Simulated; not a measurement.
# LiNbO3: P on a O site, part 2 of 3

Aim: put P on a O site into a supercell of LiNbO3 (R3c host), relax it, and see where its spin, its levels and any extra charge sit.

DFT PBE, scalar-relativistic, plane waves, PAW.

**3. Relaxing the defect cell**

Atoms within 3.2 Å of the site are nudged at random by about 0.03 Å, and the nearest get small starting moments, so that symmetry and spin can break.

Input file input.yaml:

```yaml
crystal:
  lattice:
    - [-5.1516, -2.974278, 4.623]
    - [5.1516, -2.974278, 4.623]
    - [0.0, 5.948555, 4.623]
  atoms:
    - { symbol: Li, position: [0.2824579599, 0.2781983682, 0.2854170881] }
    - { symbol: Li, position: [0.7815, 0.7815, 0.2815] }
    - { symbol: Li, position: [0.7815, 0.2815, 0.7815] }
    - { symbol: Li, position: [0.2815, 0.7815, 0.7815] }
    - { symbol: Li, position: [0.7771583748, 0.2785818215, 0.2811568193], spin: 0.5 }
    - { symbol: Li, position: [0.2815, 0.7815, 0.2815] }
    - { symbol: Li, position: [0.2815, 0.2815, 0.7815] }
    - { symbol: Li, position: [0.7815, 0.7815, 0.7815] }
    - { symbol: Nb, position: [5.5e-05, 5.5e-05, 5.5e-05] }
    - { symbol: Nb, position: [0.5039458556, 0.4938280038, 0.0033871654], spin: 0.5 }
    - { symbol: Nb, position: [0.500055, 5.5e-05, 0.500055] }
    - { symbol: Nb, position: [5.5e-05, 0.500055, 0.500055] }
    - { symbol: Nb, position: [0.500055, 5.5e-05, 5.5e-05] }
    - { symbol: Nb, position: [5.5e-05, 0.500055, 5.5e-05] }
    - { symbol: Nb, position: [5.5e-05, 5.5e-05, 0.500055] }
    - { symbol: Nb, position: [0.5032481139, 0.4944548613, 0.5079128183], spin: 0.5 }
    - { symbol: P, position: [0.5402803518, 0.4154833719, 0.2350210414], spin: 0.5 }
    - { symbol: O, position: [0.038975, 0.91595, 0.235335] }
    - { symbol: O, position: [0.038975, 0.41595, 0.735335] }
    - { symbol: O, position: [0.538975, 0.91595, 0.735335] }
    - { symbol: O, position: [0.735335, 0.038975, 0.41595] }
    - { symbol: O, position: [0.2374517263, 0.5330674925, 0.4257685909] }
    - { symbol: O, position: [0.235335, 0.038975, 0.91595] }
    - { symbol: O, position: [0.7314893508, 0.5356122658, 0.9167043996] }
    - { symbol: O, position: [0.91595, 0.235335, 0.038975] }
    - { symbol: O, position: [0.4190577803, 0.7352564541, 0.0383849015] }
    - { symbol: O, position: [0.4181063966, 0.2368244659, 0.5446140882] }
    - { symbol: O, position: [0.91595, 0.735335, 0.538975] }
    - { symbol: O, position: [0.2324198548, 0.412059319, 0.043307735] }
    - { symbol: O, position: [0.735335, 0.91595, 0.038975] }
    - { symbol: O, position: [0.7369901769, 0.4157395705, 0.5374283098] }
    - { symbol: O, position: [0.235335, 0.91595, 0.538975] }
    - { symbol: O, position: [0.4278289196, 0.0333236535, 0.2364525091] }
    - { symbol: O, position: [0.9205442907, 0.5417602823, 0.2367443893] }
    - { symbol: O, position: [0.91595, 0.038975, 0.735335] }
    - { symbol: O, position: [0.41595, 0.538975, 0.735335] }
    - { symbol: O, position: [0.038975, 0.235335, 0.41595] }
    - { symbol: O, position: [0.5421321021, 0.7276311091, 0.4122572549] }
    - { symbol: O, position: [0.5345647202, 0.2291922784, 0.9194614421] }
    - { symbol: O, position: [0.038975, 0.735335, 0.91595] }
magnetization:
  spin_polarized: true
basis:
  ecutwfc: 420
  fft_grid_basis: typed
kpoints:
  mp_grid: { grid: [3, 3, 3] }
hamiltonian:
  xc: pbe
  pseudopotentials: { kind: paw }
scf:
  occupations: { method: gaussian, width: 0.05 }
output:
  forces: true
  stress: false
  eigenvalues: false
  bader: false
  write_density: false
  volumetric_format: npy
  populations: true
relax:
  adjacent_minimum: "off"
  max_steps: 30
  f_tol: 0.05
```

The run is started by

```console
$ dft run input.yaml --threads 4 --pin off --max-ram 10240MiB --backend cpu --events-out ev --progress --plain --runs-dir out
```

Standard output:

```text
settings of this run that can trade accuracy for cost: output.eigenvalues: false. Do not mix this run's numbers with those of runs without the same settings; the input reference describes each key
Warning: RAYON_NUM_THREADS=4 ignored (pool sized by the plan → 4); use --threads N
Engine: dft, aarch64-unknown-linux-gnu
Pseudopotentials: kind: paw
Pseudopotential: Li, paw, valence charge 3, recommended cutoff 420 eV (normal), Li.paw
Pseudopotential: Nb, paw, valence charge 13, recommended cutoff 420 eV (normal), Nb.paw
Pseudopotential: P, paw, valence charge 5, recommended cutoff 420 eV (normal), P.paw
Pseudopotential: O, paw, valence charge 6, recommended cutoff 420 eV (normal), O.paw
Functional definition: PBE
  parameter kappa = 0.804
  parameter beta = 0.06672455060314922
  exchange = pbe_x(kappa = kappa, mu = beta*pi^2/3)
  correlation = pbe_c(beta = beta)
Crystal: 40 atoms, lattice volume = 425.010 Å³
Basis set: ecut = 420 eV, 8319 PW (Γ), exchange–correlation on 108×108×108 points (8 copies of the dense FFT grid, shifted against one another)
Bands: 177, of which v1, the nominal top of the filled ones, is band 136 counted from 1 (135 counted from 0)
Symmetry: 1 space group operations
Space group: P1 (ITA 1), of the structure as read, at distance tolerance 7.5e-5 Å
Magnetic group: BNS 1.1 (UNI 1), of the structure as read, at distance tolerance 7.5e-5 Å
k-points: 14 of 27 (time reversal used)
Non-local potential: Li, projectors of the file, l = 0: 3, l = 1: 2, l = 2: 1
Non-local potential: Nb, projectors of the file, l = 0: 3, l = 1: 2, l = 2: 2, l = 3: 1
Non-local potential: P, projectors of the file, l = 0: 2, l = 1: 2, l = 2: 2
Non-local potential: O, projectors of the file, l = 0: 2, l = 1: 2, l = 2: 1
PAW form: soft (Blöchl's): semilocal exchange-correlation on the pseudo side does not see the compensation charge
PAW one-centre angular grid: Li, 110 points (default); XC on 64 Gauss nodes
PAW one-centre angular grid: Nb, 590 points (default); XC on 64 Gauss nodes
PAW one-centre angular grid: P, 110 points (default); XC on 64 Gauss nodes
PAW one-centre angular grid: O, 110 points (default); XC on 64 Gauss nodes
Initial density: superposition of atomic densities (chi_scale 0.1, normalization cell, long waves kept (reshape's long-wave potential 0.22 eV rms))
Starting moments: Σ|m| = 2 μB on 4 of 40 sites
Initial wavefunctions: pseudopotential atomic-orbital guess
Functional: x = pbe(κ = 0.804, μ = 0.2195149727645171), c = pbe(β = 0.06672455060314922)
SCF iter   1: F=—  HF=-51898.097397 eV  |F-HF|=—  |Δ(HF+E_count)|=         —  Δρ=4.46e-2 (↑4.46e-2 ↓4.41e-2)  dr2=3.81e1  dr2_m=9.67e-2  M=0.928 μB ∫|m|=1.108 μB  β_m=0.30  ethr=3.10e-3  ⟨swp⟩=6.0  Hψ=19641  notcnv=0  defer=419
Mixer restart at iter 1: flushing history
preconditioner: auto → Resta (q_TF=auto, 2.531 Å⁻¹)  ε∞=5.0  [insulator: Δε(μ)=0.076 eV  Ē_g=12.393 eV  σ=0.050 eV  W_gap=0.72  n_scr=110 (ndim 8)  ℏωp=24.9 eV  f_vac=0.000  D(μ)=3.68/eV (n_scr^D=18)  ε∞_Penn≈5.0]
spin=Collinear: Resta preconditioning applied to the charge; magnetization (m = ρ↑ − ρ↓) channel mixes plain (no charge-response kernel on spin).
SCF iter   2: F=—  HF=-51893.792374 eV  |F-HF|=—  |Δ(HF+E_count)|=    4.31e0  Δρ=2.46e-2 (↑2.46e-2 ↓2.42e-2)  dr2=9.99e0  dr2_m=4.95e-2  M=0.964 μB ∫|m|=1.073 μB  β_m=0.42  ethr=3.10e-3  ⟨swp⟩=2.1  Hψ=7944  notcnv=0  defer=980
SCF iter   3: F=—  HF=-51894.786550 eV  |F-HF|=—  |Δ(HF+E_count)|=   9.94e-1  Δρ=1.21e-2 (↑1.21e-2 ↓1.21e-2)  dr2=2.07e0  dr2_m=1.72e-2  M=0.994 μB ∫|m|=1.046 μB  β_m=0.61  ethr=3.10e-3  ⟨swp⟩=2.4  Hψ=7188  notcnv=0  defer=980
SCF iter   4: F=—  HF=-51895.274992 eV  |F-HF|=—  |Δ(HF+E_count)|=   4.88e-1  Δρ=3.23e-3 (↑3.23e-3 ↓3.14e-3)  dr2=1.96e-1  dr2_m=3.54e-3  M=1.000 μB ∫|m|=1.025 μB  β_m=0.67  ethr=7.65e-4  ⟨swp⟩=3.2  Hψ=8130  notcnv=0  defer=961
SCF iter   5: F=—  HF=-51895.259108 eV  |F-HF|=—  |Δ(HF+E_count)|=         —  Δρ=1.96e-3 (↑1.83e-3 ↓1.96e-3)  dr2=5.21e-2  dr2_m=6.99e-4  M=1.000 μB ∫|m|=1.029 μB  β_m=0.67  ethr=7.24e-5  ⟨swp⟩=2.8  Hψ=7783  notcnv=0  defer=961
Mixer restart at iter 5: flushing history
SCF iter   6: F=—  HF=-51895.284182 eV  |F-HF|=—  |Δ(HF+E_count)|=   2.51e-2  Δρ=1.14e-3 (↑1.11e-3 ↓1.14e-3)  dr2=2.06e-2  dr2_m=1.96e-4  M=1.000 μB ∫|m|=1.033 μB  β_m=0.62  ethr=1.92e-5  ⟨swp⟩=2.0  Hψ=8059  notcnv=0  defer=962
SCF iter   7: F=—  HF=-51895.286802 eV  |F-HF|=—  |Δ(HF+E_count)|=   2.62e-3  Δρ=5.42e-4 (↑4.90e-4 ↓5.42e-4)  dr2=5.33e-3  dr2_m=6.73e-5  M=1.000 μB ∫|m|=1.034 μB  β_m=0.70  ethr=7.60e-6  ⟨swp⟩=2.0  Hψ=7208  notcnv=0  defer=962
SCF iter   8: F=—  HF=-51895.289890 eV  |F-HF|=—  |Δ(HF+E_count)|=   3.09e-3  Δρ=3.02e-4 (↑2.85e-4 ↓3.02e-4)  dr2=1.46e-3  dr2_m=1.18e-5  M=1.000 μB ∫|m|=1.036 μB  β_m=0.67  ethr=1.97e-6  ⟨swp⟩=2.0  Hψ=7114  notcnv=0  defer=962
SCF iter   9: F=—  HF=-51895.290488 eV  |F-HF|=—  |Δ(HF+E_count)|=   5.99e-4  Δρ=7.78e-5 (↑7.40e-5 ↓7.78e-5)  dr2=1.29e-4  dr2_m=9.69e-7  M=1.000 μB ∫|m|=1.038 μB  β_m=0.73  ethr=5.38e-7  ⟨swp⟩=2.0  Hψ=7417  notcnv=0  defer=961
SCF iter  10: F=—  HF=-51895.290579 eV  |F-HF|=—  |Δ(HF+E_count)|=   9.01e-5  Δρ=6.07e-5 (↑5.88e-5 ↓6.07e-5)  dr2=6.14e-5  dr2_m=1.38e-7  M=1.000 μB ∫|m|=1.038 μB  β_m=0.68  ethr=4.76e-8  ⟨swp⟩=2.2  Hψ=7488  notcnv=0  defer=961
SCF iter  11: F=-51895.290595 eV  HF=-51895.290598 eV  |F-HF|=3.24e-6  |Δ(HF+E_count)|=   1.95e-5  Δρ=2.42e-5 (↑2.21e-5 ↓2.42e-5)  dr2=1.23e-5  dr2_m=6.33e-8  M=1.000 μB ∫|m|=1.038 μB  ethr=2.27e-8  ⟨swp⟩=2.1  Hψ=15148  notcnv=0
SCF 1 converged in 11 iterations: F = -51895.290595 eV  dr2 = 1.23e-5
relax step   1: F+E_penalty+E_count = -51895.29059479 eV  Δ(F+E_penalty+E_count) = +0.000e0 eV  max|allowed force component| = 1.373e1 eV/Å  Δτ_max = 0.0000 Å  (11 SCF iters, dr2 threshold 6.25e-5 eV, accepted)
[... from here on, the SCF cycles and remarks between the steps are left out ...]
relax step   2: F+E_penalty+E_count = -51899.14176930 eV  Δ(F+E_penalty+E_count) = -3.851e0 eV  max|allowed force component| = 2.368e0 eV/Å  Δτ_max = 0.1969 Å  (9 SCF iters, dr2 threshold 1.00e-4 eV, accepted)
relax step   3: F+E_penalty+E_count = -51900.55540283 eV  Δ(F+E_penalty+E_count) = -1.414e0 eV  max|allowed force component| = 1.144e0 eV/Å  Δτ_max = 0.1963 Å  (8 SCF iters, dr2 threshold 1.00e-4 eV, accepted)
relax step   4: F+E_penalty+E_count = -51900.93455868 eV  Δ(F+E_penalty+E_count) = -3.792e-1 eV  max|allowed force component| = 4.762e-1 eV/Å  Δτ_max = 0.1948 Å  (8 SCF iters, dr2 threshold 8.18e-5 eV, accepted)
relax step   5: F+E_penalty+E_count = -51901.00616382 eV  Δ(F+E_penalty+E_count) = -7.161e-2 eV  max|allowed force component| = 2.576e-1 eV/Å  Δτ_max = 0.0512 Å  (7 SCF iters, dr2 threshold 3.93e-5 eV, accepted)
relax step   6: F+E_penalty+E_count = -51901.01548196 eV  Δ(F+E_penalty+E_count) = -9.318e-3 eV  max|allowed force component| = 3.294e-1 eV/Å  Δτ_max = 0.0803 Å  (9 SCF iters, dr2 threshold 1.15e-5 eV, accepted)
relax step   7: F+E_penalty+E_count = -51901.04385631 eV  Δ(F+E_penalty+E_count) = -2.837e-2 eV  max|allowed force component| = 1.284e-1 eV/Å  Δτ_max = 0.0540 Å  (7 SCF iters, dr2 threshold 3.17e-5 eV, accepted)
relax step   8: F+E_penalty+E_count = -51901.04744707 eV  Δ(F+E_penalty+E_count) = -3.591e-3 eV  max|allowed force component| = 6.755e-2 eV/Å  Δτ_max = 0.0156 Å  (7 SCF iters, dr2 threshold 2.50e-6 eV, accepted)
relax step   9: F+E_penalty+E_count = -51901.04926167 eV  Δ(F+E_penalty+E_count) = -1.815e-3 eV  max|allowed force component| = 5.722e-2 eV/Å  Δτ_max = 0.0490 Å  (10 SCF iters, accepted)
relax step  10: F+E_penalty+E_count = -51901.05078368 eV  Δ(F+E_penalty+E_count) = -1.522e-3 eV  max|allowed force component| = 3.484e-2 eV/Å  Δτ_max = 0.0113 Å  (9 SCF iters, accepted)
SCF converged after 9 iterations
Magnetization: 1.0000 μB (136.0000 up, 135.0000 down)
Absolute magnetization: 1.0861 μB (∫|ρ↑−ρ↓|, with the PAW one-centre terms)
Spin contamination: 0.0051 ħ² per cell (⟨S²⟩ above its minimum at these occupations)
Per-site moments (μB) at R_I (Å): [(0.005347131183065243, 0.8007286913375697), (-9.547437383731119e-5, 0.8290221634328887), (3.036753948626845e-5, 0.8176607111057981), (5.834781042630161e-5, 0.8107463401310889), (-2.6562554733104163e-5, 0.7723433517951448), (0.000548553395597749, 0.8207224732640682), (0.0004744604068875074, 0.8231084221225899), (0.0004290422938413924, 0.8235847956608375), (1.861383387891821e-5, 0.77410173371913), (0.00902901851505366, 0.7645762346058176), (0.0020009795054320633, 0.7640272631854912), (0.0008527230379653257, 0.7706837899940981), (0.007244919852330662, 0.7630924690003048), (0.005371552222611158, 0.7720802770248202), (0.0002900585026380561, 0.7696260120549396), (0.004750657612212397, 0.7698901323152887), (0.30545185409962045, 0.9192939694056745), (0.00038783245728852043, 0.77410173371913), (0.001781348184430855, 0.7739879307131755), (0.0022025862431534053, 0.7822001675385419), (0.003884714726697439, 0.7801377801284003), (0.0051713439245961055, 0.7706837899940981), (0.00010633760671582817, 0.7773164818833496), (0.027650300644409914, 0.7788456449131397), (0.0004588593958901259, 0.7815822900591503), (0.002992844717103708, 0.7645762346058176), (0.0266629599287132, 0.7640272631854912), (0.0007981944636254891, 0.7844079626917015), (0.013592551038275804, 0.7720802770248202), (0.0003416667745803034, 0.7813557273278118), (0.0050632085981670355, 0.7712290241322235), (0.0011101453614895584, 0.7750097283037323), (0.05247113533314209, 0.7901196047948049), (0.015608650583446659, 0.7822557562461658), (7.290821211324869e-5, 0.7696260120549396), (0.012894673209080075, 0.8058776926608687), (0.00026298886538194625, 0.7723433517951448), (0.01971913884749231, 0.7698901323152887), (0.00542632257340365, 0.7630924690003048), (-8.231730695010302e-5, 0.7830165770871039)]
Free energy (F): -51901.050784 eV
Harris-Foulkes:  -51901.050784 eV  (|F-HF|=3.99e-8)
Internal energy: -51901.050784 eV  (E = F + TS)
E sigma→0 (E₀):  -51901.050784 eV
Fermi energy:    9.866625 eV
--- Per-component energies (eV) ---
  E_band       = -1991.164454
  E_kinetic    = 7455.820298
  E_local      = -16782.592030  (includes V_loc(G=0)·N_el)
  E_nonlocal   = 1792.727233
  E_hartree    = 5689.387908
  E_xc         = -3263.284860
  E_vxc        = -4058.383289  (∫ρ·V_xc dr)
  E_paw        = -28949.530550  (= ΣΔE_a)
  E_vpaw       = -1777.572331  (= ΣTr[D̂ρ^β])
  E_aug_tail   = 0.056815  (compensation charges beyond the density's cutoff)
  E_ewald      = -17843.635597
  E_smearing   = -0.000000  (= −TS)
  E_closure    = 0.000000  (closes the sum)
  Σ components = -51901.050784   (vs F -51901.050784, Δ=0.00e0)
--- Forces (eV/Å), atoms counted from 1 ---
  atom   1  Li     0.00080182    -0.00016305    -0.00589810
  atom   2  Li    -0.00345293     0.00243064     0.00073026
  atom   3  Li     0.00001365     0.00129237    -0.00420879
  atom   4  Li    -0.00040440     0.00034047    -0.00210882
  atom   5  Li     0.00680166     0.01692351    -0.00993393
  atom   6  Li    -0.00701161    -0.00077110    -0.00251570
  atom   7  Li    -0.00085037     0.00005448     0.00159633
  atom   8  Li     0.00027648    -0.00086841     0.00262643
  atom   9  Nb    -0.00832769    -0.02011043     0.00206957
  atom  10  Nb    -0.00021846     0.00419455    -0.00844648
  atom  11  Nb     0.02221748    -0.00005977    -0.00380985
  atom  12  Nb    -0.01249064     0.01081552    -0.02029389
  atom  13  Nb     0.00262745    -0.00244371     0.00304119
  atom  14  Nb    -0.00907076     0.03484246     0.02190805
  atom  15  Nb     0.01028765     0.00003403     0.02169729
  atom  16  Nb    -0.01053681     0.00127915     0.01538500
  atom  17  P     -0.01040057    -0.01150162    -0.00408463
  atom  18  O      0.00533351     0.00268294    -0.00858089
  atom  19  O      0.00217706    -0.01354383    -0.01075050
  atom  20  O     -0.00628656     0.00204053     0.00246101
  atom  21  O     -0.00495887    -0.00334157    -0.00533177
  atom  22  O      0.00831488     0.00167755    -0.00914446
  atom  23  O      0.00602141     0.00537126    -0.00093612
  atom  24  O     -0.00224284    -0.00431835    -0.00629309
  atom  25  O     -0.00063887    -0.00167811    -0.00705087
  atom  26  O      0.00841918    -0.00187965     0.01080353
  atom  27  O     -0.01315487     0.00522415    -0.01273013
  atom  28  O      0.00305616     0.00461111    -0.00909521
  atom  29  O     -0.00057612     0.00039589     0.00175618
  atom  30  O      0.01279329     0.00344551    -0.00451326
  atom  31  O      0.00789522    -0.00227254    -0.00013998
  atom  32  O     -0.00738500    -0.00560449     0.01008581
  atom  33  O      0.00223168    -0.00738342     0.00536035
  atom  34  O      0.00261830    -0.01181598     0.00771461
  atom  35  O     -0.00290233    -0.00106033     0.01054521
  atom  36  O     -0.00735245    -0.00202822     0.00829167
  atom  37  O      0.01120197    -0.01231231     0.00851415
  atom  38  O     -0.00277669     0.00349435    -0.00025526
  atom  39  O     -0.00943398     0.00790831    -0.00600063
  atom  40  O      0.00733603    -0.00583732     0.00757924
  max |Σ_I F_I| component: 6.46e-5 eV/Å
--- Relaxed structure (10 steps of the walk, 10 accepted, 0 SCFs on fresh bases) ---
  F+E_penalty+E_count = -51901.05078368 eV   max|allowed force component| = 3.484e-2 eV/Å
  atoms:
    - { symbol: Li, position: [0.25531989180043385, 0.2815430982894809, 0.2775350863329082] }
    - { symbol: Li, position: [0.7786971397605694, 0.781842453630464, 0.28131670045863916] }
    - { symbol: Li, position: [0.7832226042974959, 0.28038932459158306, 0.7881395758780065] }
    - { symbol: Li, position: [0.2742568473522792, 0.7937019738119221, 0.7789263069270924] }
    - { symbol: Li, position: [0.8461812292946959, 0.2365370531948117, 0.27916157955414883] }
    - { symbol: Li, position: [0.2830448861303115, 0.7782435254341656, 0.28516394013311575] }
    - { symbol: Li, position: [0.27633778500904915, 0.2801620326563976, 0.7828341345960905] }
    - { symbol: Li, position: [0.781937220298458, 0.7850661056497934, 0.7829343968695283] }
    - { symbol: Nb, position: [0.002821446682421525, -0.005143837027511212, 0.0016413362468602913] }
    - { symbol: Nb, position: [0.48716754389753036, 0.5246975347482132, -0.031752256986455785] }
    - { symbol: Nb, position: [0.5013800699490841, 0.002718297038200035, 0.5032851975109305] }
    - { symbol: Nb, position: [0.0008243280879478565, 0.4971372028659094, 0.5045084824324133] }
    - { symbol: Nb, position: [0.5011245461534142, 0.008410113188583535, -0.0034780673069763346] }
    - { symbol: Nb, position: [-0.003666115390848268, 0.5014182460274338, 0.0010395640459655853] }
    - { symbol: Nb, position: [0.0015645563127303364, -0.010133206440434861, 0.5101730628074612] }
    - { symbol: Nb, position: [0.5051422623157252, 0.5049269968765564, 0.5012563573007351] }
    - { symbol: P, position: [0.574158464611027, 0.35516436287631925, 0.22811377432135937] }
    - { symbol: O, position: [0.04339526505074209, 0.9167643907998808, 0.2379962495019313] }
    - { symbol: O, position: [0.04117521469292823, 0.41352570621271934, 0.7393811615299745] }
    - { symbol: O, position: [0.5411659508222885, 0.9057543550479752, 0.736952163376068] }
    - { symbol: O, position: [0.7412950245564511, 0.030969288265354444, 0.42198501287896373] }
    - { symbol: O, position: [0.23258678586884246, 0.5406411705990563, 0.41662294532534616] }
    - { symbol: O, position: [0.23567516937593674, 0.040284752183060435, 0.9112586503786071] }
    - { symbol: O, position: [0.7320754627845077, 0.5515352147603934, 0.9110270251564794] }
    - { symbol: O, position: [0.9238192343737646, 0.2350191488582024, 0.03480796218291626] }
    - { symbol: O, position: [0.40587936100389, 0.745335159531712, 0.04666867126488217] }
    - { symbol: O, position: [0.4131756311537416, 0.23028833223744044, 0.5539091711478653] }
    - { symbol: O, position: [0.9177693412421118, 0.7354211851266057, 0.546413507223154] }
    - { symbol: O, position: [0.23053634261124634, 0.41891079067220993, 0.0428568290661025] }
    - { symbol: O, position: [0.7350458804421696, 0.918425606323672, 0.04389900103670363] }
    - { symbol: O, position: [0.7336733803691331, 0.426082716542742, 0.5662214228084054] }
    - { symbol: O, position: [0.23957528831917463, 0.9099336988260615, 0.5414776943416436] }
    - { symbol: O, position: [0.4132307640377536, 0.05247948094007984, 0.23491529268276465] }
    - { symbol: O, position: [0.9116247091676206, 0.5376494057268897, 0.23930177908989309] }
    - { symbol: O, position: [0.9125237953434499, 0.04032917620036236, 0.7394919099615263] }
    - { symbol: O, position: [0.38507060736326654, 0.541986372759442, 0.7348077241774231] }
    - { symbol: O, position: [0.040185313948455204, 0.23124773616247166, 0.4230789365932997] }
    - { symbol: O, position: [0.5416252926698305, 0.7363353559542569, 0.40838794101581133] }
    - { symbol: O, position: [0.5364103839056493, 0.2342374738420988, 0.894121626204101] }
    - { symbol: O, position: [0.03999206863472016, 0.737495522815425, 0.9133417048343161] }
--- Löwdin populations: 40 sites ---
  site symbol       q [e]    m [muB]
     0     Li      2.2736     0.0039
     1     Li      2.2654     0.0006
     2     Li      2.2678    -0.0002
     3     Li      2.2657    -0.0000
     4     Li      2.2976    -0.0011
     5     Li      2.2672     0.0003
     6     Li      2.2688     0.0010
     7     Li      2.2668     0.0012
     8     Nb     11.4950     0.0000
     9     Nb     11.7185     0.0339
    10     Nb     11.4822     0.0025
    11     Nb     11.4816     0.0015
    12     Nb     11.4856     0.0138
    13     Nb     11.4817     0.0090
    14     Nb     11.4872     0.0006
    15     Nb     11.6709     0.0213
    16      P      5.2304     0.6784
    17      O      6.6885     0.0004
    18      O      6.6763     0.0024
    19      O      6.7035     0.0023
    20      O      6.6893     0.0043
    21      O      6.6794     0.0061
    22      O      6.6968     0.0002
    23      O      6.6827     0.0319
    24      O      6.7035     0.0007
    25      O      6.6686     0.0031
    26      O      6.6522     0.0292
    27      O      6.6791     0.0009
    28      O      6.6767     0.0144
    29      O      6.6993     0.0004
    30      O      6.6574     0.0058
    31      O      6.6945     0.0013
    32      O      6.6940     0.0550
    33      O      6.6879     0.0155
    34      O      6.6769     0.0001
    35      O      6.6691     0.0188
    36      O      6.7648     0.0002
    37      O      6.6840     0.0221
    38      O      6.6747     0.0058
    39      O      6.6940    -0.0000
  spilling = 0.005538 (of n_electrons = 271.000000)
settings of this run that can trade accuracy for cost: output.eigenvalues: false. Do not mix this run's numbers with those of runs without the same settings; the input reference describes each key
```

Run time: 14 min. Hardware: 4 threads of Arm Neoverse V2, shared host; peak memory 2.7 GiB.

```
step  energy from step 1 (eV)  largest force component (eV/Å)
   1                    0.000                          13.728
   2                   -3.851                           2.368
   3                   -5.265                           1.144
   4                   -5.644                           0.476
   5                   -5.716                           0.258
   6                   -5.725                           0.329
   7                   -5.753                           0.128
   8                   -5.757                           0.068
   9                   -5.759                           0.057
  10                   -5.760                           0.035
```

(Continued in part 3 of 3.)
